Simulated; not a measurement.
# BAs: response to strain

BAs is deformed so: equal xx and yy strain of +1 %. What stress and forces result, by LAPW, PAW and all-electron datasets made for the crystal?

Program: an electronic-structure code. Level of theory: DFT PBE, scalar-relativistic. These are calculated values, not measurements.

## 1. Starting point

It takes space group F-43m (No. 216, cubic). The conventional cell has a = 4.777 Å, b = 4.777 Å, c = 4.777 Å, α = 90.00°, β = 90.00°, γ = 90.00°. B (site symmetry -43m) has 4 As at 2.07 Å as nearest neighbours. As (site symmetry -43m) is surrounded by 4 B at 2.07 Å.

Structure file:

```cif
data_structure
_symmetry_space_group_name_H-M 'F-43m'
_symmetry_Int_Tables_number 216
_cell_length_a 4.7770
_cell_length_b 4.7770
_cell_length_c 4.7770
_cell_angle_alpha 90.000
_cell_angle_beta 90.000
_cell_angle_gamma 90.000
_cell_volume 109.01
loop_
_atom_site_label
_atom_site_type_symbol
_atom_site_symmetry_multiplicity
_atom_site_Wyckoff_symbol
_atom_site_fract_x
_atom_site_fract_y
_atom_site_fract_z
_atom_site_occupancy
B1 B 4 a 0.00000 0.00000 0.00000 1
As1 As 4 c 0.25000 0.25000 0.25000 1
```

The file gives the conventional cell by its symmetry; the runs use the cell typed in the input.

Atoms are numbered in the order of the input: B1, As2.

## 2. After the deformation

Space group F-43m before, I-4m2 after.

## 3. Full-potential LAPW

Input file input.yaml:

```yaml
crystal:
  lattice:
    - [0.0, 2.412385, 2.3885]
    - [2.412385, 0.0, 2.3885]
    - [2.412385, 2.412385, 0.0]
  atoms:
    - { symbol: B, position: [0.0, 0.0, 0.0] }
    - { symbol: As, position: [0.75, 0.75, 0.75] }
kpoints:
  mp_grid: { grid: [15, 15, 15] }
  band_path:
    path:
      - [0.0, 0.0, 0.0]
      - [0.0, 0.5, 0.5]
      - [0.25, 0.75, 0.5]
      - [0.0, 0.5, 0.0]
      - [0.0, 0.0, 0.0]
      - [0.5, 0.5, 0.0]
      - [0.3775125, 0.6224875, 0.0]
      - [-0.3775125, 0.3775125, 0.0]
      - [0.0, 0.0, 0.0]
    npoints: 5
scf:
  occupations: { method: fermi_dirac, width: 0.03 }
hamiltonian:
  xc: pbe
  pseudopotentials: { kind: all_electron, lapw: { basis_error: 0.00025 } }
output:
  forces: true
  stress: true
  eigenvalues: true
```

Run with:

```console
$ dft run input.yaml --threads 1 --pin off --max-ram 3072MiB --backend cpu --events-out ev --progress --plain --runs-dir out
```

The program printed, shortened:

```text
LAPW: plane waves up to 9.820 Å⁻¹, error target 2.5e-4 eV per atom; small_component_spin mean_spin; B in spheres of 0.866 Å, 5 of its electrons in bands, Dirac shells []; As in spheres of 1.216 Å, 23 of its electrons in bands, Dirac shells []
[...]
Pseudopotentials: kind: all_electron
Pseudopotential: B, LAPW, valence charge 5, Koelling and Harmon's equation, gaussian nucleus
Pseudopotential: As, LAPW, valence charge 23, Koelling and Harmon's equation, gaussian nucleus
Functional definition: PBE
[...]
Crystal: 2 atoms, lattice volume = 27.800 Å³
Basis set: ecut = 367.4363223773814 eV, 459 PW (Γ), exchange–correlation at level 2
Bands: 18, of which v1, the nominal top of the filled ones, is band 14 counted from 1 (13 counted from 0)
Symmetry: 8 space group operations
Space group: I-4m2 (ITA 119), of the structure as read, at distance tolerance 3.0e-5 Å
k-points: 288 of 3375 (time reversal used)
[...]
SCF iter   1: F=—  HF=-62200.754643 eV  |F-HF|=—  |Δ(HF+E_count)|=         —  Δρ=6.89e-2  dr2=1.75e0  ethr=6.24e-3  ⟨swp⟩=2.0  Hψ=34423  notcnv=0
[...]
the basis was enlarged: its passes take 263.8 KiB over the memory plan, 1 of 1 planned eigensolver slots
[...]
SCF iter   7: F=-62200.171961 eV  HF=-62200.171961 eV  |F-HF|=1.52e-8  |Δ(HF+E_count)|=   1.70e-6  Δρ=6.65e-6  dr2=1.07e-8  ethr=4.10e-9  ⟨swp⟩=3.0  Hψ=14633  notcnv=0
[...]
NSCF: frozen V_eff on 41 k-points
SCF converged after 7 iterations
Free energy (F): -62200.171961 eV
[...]
E sigma→0 (E₀):  -62200.171961 eV
Fermi energy:    11.980149 eV
[...]
--- Forces (eV/Å), atoms counted from 1 ---
  atom   1  B      0.00000000    -0.00000000     0.00000000
  atom   2  As    -0.00000000     0.00000000    -0.00000000
[...]
--- Stress (GPa, compression-positive) ---
       -0.659362      -0.000000      -0.000000
       -0.000000      -0.659362      -0.000000
       -0.000000      -0.000000       1.337398
  P = ⅓ Tr σ = 0.0062 GPa (0.062 kbar)
--- Band table (eV; the first three rows and the last of 288) ---
  k-point 0: bands = ["-173.9675", "-162.4241", "-117.3418", "-117.3403", "-117.3403", "-24.4025", "-24.4025", "-24.4011", "-24.3821", "-24.3812", "-3.8207", "11.3661", "11.3661", "11.4604", "14.6148", "14.6791", "14.6791", "15.8295"]
[...]
```

Run time: 51 s. Hardware: 1 thread of Intel Xeon Platinum 8488C (Sapphire Rapids), shared host; peak memory 0.72 GiB.

Read from it: pressure 0.01 GPa; gap 1.06 eV, indirect from Γ to Γ–M.

## 4. Frozen-core PAW

Input file input.yaml:

```yaml
crystal:
  lattice:
    - [0.0, 2.412385, 2.3885]
    - [2.412385, 0.0, 2.3885]
    - [2.412385, 2.412385, 0.0]
  atoms:
    - { symbol: B, position: [0.0, 0.0, 0.0] }
    - { symbol: As, position: [0.75, 0.75, 0.75] }
kpoints:
  mp_grid: { grid: [15, 15, 15] }
scf:
  occupations: { method: fermi_dirac, width: 0.03 }
hamiltonian:
  xc: pbe
  pseudopotentials: { kind: paw }
output:
  forces: true
  stress: true
  eigenvalues: true
  efg: { contact_densities: true }
```

Run with:

```console
$ dft run input.yaml --threads 1 --pin off --max-ram 3072MiB --backend cpu --events-out ev --progress --plain --runs-dir out
```

The program printed:

```text
Engine: dft
Pseudopotentials: kind: paw
Pseudopotential: B, paw, valence charge 3, recommended cutoff 420 eV (normal)
Pseudopotential: As, paw, valence charge 15, recommended cutoff 420 eV (normal)
Functional definition: PBE
  parameter kappa = 0.804
  parameter beta = 0.06672455060314922
  exchange = pbe_x(kappa = kappa, mu = beta*pi^2/3)
  correlation = pbe_c(beta = beta)
Crystal: 2 atoms, lattice volume = 27.800 Å³
Basis set: ecut = 420 eV, 535 PW (Γ), exchange–correlation on 48×48×48 points (8 copies of the dense FFT grid, shifted against one another)
Bands: 13, of which v1, the nominal top of the filled ones, is band 9 counted from 1 (8 counted from 0)
Symmetry: 8 space group operations
Space group: I-4m2 (ITA 119), of the structure as read, at distance tolerance 3.0e-5 Å
k-points: 288 of 3375 (time reversal used)
Non-local potential: B, projectors of the file, l = 0: 2, l = 1: 2, l = 2: 1
Non-local potential: As, projectors of the file, l = 0: 2, l = 1: 2, l = 2: 3, l = 3: 1
PAW form: soft (Blöchl's): semilocal exchange-correlation on the pseudo side does not see the compensation charge
PAW one-centre angular grid: B, 110 points (default); XC on 64 Gauss nodes
PAW one-centre angular grid: As, 590 points (default); XC on 64 Gauss nodes
Initial density: superposition of atomic densities (neutral atoms: chi_scale 0, normalization atom), corrected by the library's trained network
Initial wavefunctions: pseudopotential atomic-orbital guess
Functional: x = pbe(κ = 0.804, μ = 0.2195149727645171), c = pbe(β = 0.06672455060314922)
SCF iter   1: F=—  HF=-5012.104141 eV  |F-HF|=—  |Δ(HF+E_count)|=         —  Δρ=7.33e-4  dr2=7.37e-5  ethr=1.77e-3  ⟨swp⟩=5.8  Hψ=21331  notcnv=0
preconditioner: auto → none  [insulator: Δε(μ)=1.057 eV  Ē_g=12.256 eV  σ=0.030 eV  W_gap=1.00  n_scr=8 (ndim 8)  ℏωp=19.9 eV  f_vac=0.001  D(μ)=0.00/eV (n_scr^D=0)  ε∞_Penn≈3.6]
SCF iter   2: F=—  HF=-5012.104189 eV  |F-HF|=—  |Δ(HF+E_count)|=   4.80e-5  Δρ=4.21e-4  dr2=2.92e-5  ethr=4.10e-7  ⟨swp⟩=2.9  Hψ=9065  notcnv=0
SCF iter   3: F=—  HF=-5012.104210 eV  |F-HF|=—  |Δ(HF+E_count)|=   2.06e-5  Δρ=2.38e-4  dr2=4.30e-6  ethr=1.62e-7  ⟨swp⟩=2.8  Hψ=6331  notcnv=0
SCF iter   4: F=—  HF=-5012.104234 eV  |F-HF|=—  |Δ(HF+E_count)|=   2.42e-5  Δρ=4.99e-5  dr2=9.60e-7  ethr=2.39e-8  ⟨swp⟩=2.0  Hψ=6336  notcnv=0
iter 5 did not close the SCF: its close was put off for the readings that it lacked (scf_convergence_deferred on its scf_iter line)
SCF iter   5: F=-5012.104233 eV  HF=-5012.104233 eV  |F-HF|=5.05e-8  |Δ(HF+E_count)|=   3.97e-7  Δρ=1.40e-5  dr2=6.54e-8  ethr=5.34e-9  ⟨swp⟩=2.0  Hψ=6267  notcnv=0
SCF iter   6: F=-5012.104233 eV  HF=-5012.104233 eV  |F-HF|=1.21e-8  |Δ(HF+E_count)|=   1.08e-8  Δρ=5.44e-6  dr2=8.69e-9  ethr=3.63e-10  ⟨swp⟩=2.7  Hψ=12191  notcnv=0
SCF 1 converged in 6 iterations: F = -5012.104233 eV  dr2 = 8.69e-9
SCF converged after 6 iterations
Free energy (F): -5012.104233 eV
Harris-Foulkes:  -5012.104233 eV  (|F-HF|=1.21e-8)
Internal energy: -5012.104233 eV  (E = F + TS)
E sigma→0 (E₀):  -5012.104233 eV
Fermi energy:    11.392011 eV
--- Per-component energies (eV) ---
  E_band       = -215.046420
  E_kinetic    = 151.206356
  E_local      = -1711.321750  (includes V_loc(G=0)·N_el)
  E_nonlocal   = -657.827526
  E_hartree    = 946.602468
  E_xc         = -111.112464
  E_vxc        = -117.241842  (∫ρ·V_xc dr)
  E_paw        = -1915.276892  (= ΣΔE_a)
  E_vpaw       = 226.937225  (= ΣTr[D̂ρ^β])
  E_aug_tail   = 0.000007  (compensation charges beyond the density's cutoff)
  E_ewald      = -1714.374432
  E_smearing   = -0.000000  (= −TS)
  E_closure    = -0.000000  (closes the sum)
  Σ components = -5012.104233   (vs F -5012.104233, Δ=0.00e0)
--- Forces (eV/Å), atoms counted from 1 ---
  atom   1  B      0.00000000     0.00000000     0.00000000
  atom   2  As     0.00000000     0.00000000     0.00000000
  max |Σ_I F_I| component: 4.53e-16 eV/Å
--- Stress (GPa, compression-positive) ---
       -0.622866       0.000000      -0.000000
       -0.000000      -0.622866      -0.000000
       -0.000000      -0.000000       1.371833
  P = ⅓ Tr σ = 0.0420 GPa (0.420 kbar)
--- PAW observables at the nuclei: V_zz in 10²¹ V/m², potentials from the cell's mean, atoms counted from 1 ---
  atom   1  B  V_zz =    -0.009141   η = 0.0000   by run symmetry: allowed
            electrostatic potential = -326.396408 V   contact ρ = 486.310451 e/Å³
  atom   2  As V_zz =    -0.106769   η = 0.0000   by run symmetry: allowed
            electrostatic potential = -4515.970173 V   contact ρ = 235481.555978 e/Å³
--- Band table (eV; the first three rows and the last of 288) ---
  k-point 0: bands = ["-24.9751", "-24.9751", "-24.9737", "-24.9545", "-24.9535", "-4.4127", "10.7792", "10.7792", "10.8735", "14.0247", "14.0890", "14.0890", "15.2317"]
  k-point 1: bands = ["-24.9749", "-24.9748", "-24.9735", "-24.9545", "-24.9535", "-4.3409", "10.1017", "10.6364", "10.7039", "14.1575", "14.2508", "14.2744", "15.6682"]
  k-point 2: bands = ["-24.9744", "-24.9739", "-24.9727", "-24.9545", "-24.9534", "-4.1269", "8.6716", "10.3003", "10.3725", "14.1033", "14.6814", "14.7094", "16.7152"]
  k-point 287: bands = ["-24.9783", "-24.9606", "-24.9604", "-24.9599", "-24.9479", "-0.2724", "2.4836", "6.4871", "6.7995", "12.2410", "12.6168", "21.8173", "21.8349"]
```

It took 6.7 s on 1 thread of Intel Xeon Platinum 8488C (Sapphire Rapids), shared host; peak memory 0.48 GiB.

Result: pressure 0.04 GPa; gap on the k mesh 1.06 eV (an odd mesh misses the zone boundary); Vzz B1 -0.01 (η = 0.00), As2 -0.11 (η = 0.00) (10²¹ V/m²).

## 5. Datasets made for this crystal

Changes to input.yaml since step 4:

```diff
@@ -14,3 +14,3 @@
   xc: pbe
-  pseudopotentials: { kind: paw }
+  pseudopotentials: { kind: all_electron, datasets: crystal }
 output:
```

Run with:

```console
$ dft run input.yaml --threads 1 --pin off --max-ram 3072MiB --backend cpu --events-out ev --progress --plain --runs-dir out
```

The program printed, shortened:

```text
[...]
Pseudopotentials: kind: all_electron
Pseudopotential: B, paw, valence charge 3, recommended cutoff 240 eV (normal), Koelling and Harmon's equation, gaussian nucleus
Pseudopotential: As, paw, valence charge 15, recommended cutoff 240 eV (normal), Koelling and Harmon's equation, gaussian nucleus
Functional definition: PBE
[...]
Crystal: 2 atoms, lattice volume = 27.800 Å³
Basis set: ecut = 240 eV, 259 PW (Γ), exchange–correlation on 40×40×40 points (8 copies of the dense FFT grid, shifted against one another)
Bands: 8, of which v1, the nominal top of the filled ones, is band 4 counted from 1 (3 counted from 0)
Symmetry: 8 space group operations
Space group: I-4m2 (ITA 119), of the structure as read, at distance tolerance 3.0e-5 Å
k-points: 288 of 3375 (time reversal used)
[...]
--- Forces (eV/Å), atoms counted from 1 ---
  atom   1  B      0.00000000    -0.00000000     0.00000000
  atom   2  As    -0.00000000     0.00000000     0.00000000
[...]
--- Stress (GPa, compression-positive) ---
       -0.659913      -0.000000      -0.000000
        0.000000      -0.659913      -0.000000
       -0.000000      -0.000000       1.336562
  P = ⅓ Tr σ = 0.0056 GPa (0.056 kbar)
  It holds what live shells' own plane waves past their cutoff add
--- PAW observables at the nuclei: V_zz in 10²¹ V/m², potentials from the cell's mean, atoms counted from 1 ---
  atom   1  B  V_zz =    -0.008314   η = 0.0000   by run symmetry: allowed
            electrostatic potential = -326.471006 V   contact ρ = 486.332975 e/Å³
  atom   2  As V_zz =    -0.102125   η = 0.0000   by run symmetry: allowed
            electrostatic potential = -4515.861350 V   contact ρ = 235552.860052 e/Å³
--- Band table (eV; the first three rows and the last of 288) ---
  k-point 0: bands = ["-3.8206", "11.3661", "11.3661", "11.4604", "14.6147", "14.6790"]
[...]
```

It took 13 s on 1 thread of Intel Xeon Platinum 8488C (Sapphire Rapids), shared host; peak memory 0.56 GiB.

Result: pressure 0.01 GPa; gap on the k mesh 1.06 eV (an odd mesh misses the zone boundary); Vzz B1 -0.01 (η = 0.00), As2 -0.10 (η = 0.00) (10²¹ V/m²).

## 6. Stress and forces compared

Stress (GPa, compression positive):

```
          method     xx     yy    zz    yz    xz    xy
            LAPW  -0.66  -0.66  1.34  0.00  0.00  0.00
             PAW  -0.62  -0.62  1.37  0.00  0.00  0.00
crystal datasets  -0.66  -0.66  1.34  0.00  0.00  0.00
```

```
          method  pressure (GPa)  gap on the k mesh (eV)  Vzz B1 (10²¹ V/m²)  Vzz As2 (10²¹ V/m²)  SCF cycles, all passes
            LAPW            0.01                    1.06                   –                    –                       7
             PAW            0.04                    1.06               -0.01                -0.11                       6
crystal datasets            0.01                    1.06               -0.01                -0.10                       7
```

## 7. Results

| quantity | value |
| --- | --- |
| pressure | LAPW 0.01, PAW 0.04, crystal datasets 0.01 GPa |
| largest shear or deviatoric stress (LAPW) | 1.33 GPa |

The largest part of the stress beyond the pressure is 1.33 GPa in size, in the zz component; the atoms are carried along and not relaxed. No run of the undeformed cell stands beside it, so the pressure holds what the given cell had before the change. PAW: stress within 0.04 GPa of LAPW. Crystal datasets: stress within 0.01 GPa of LAPW.
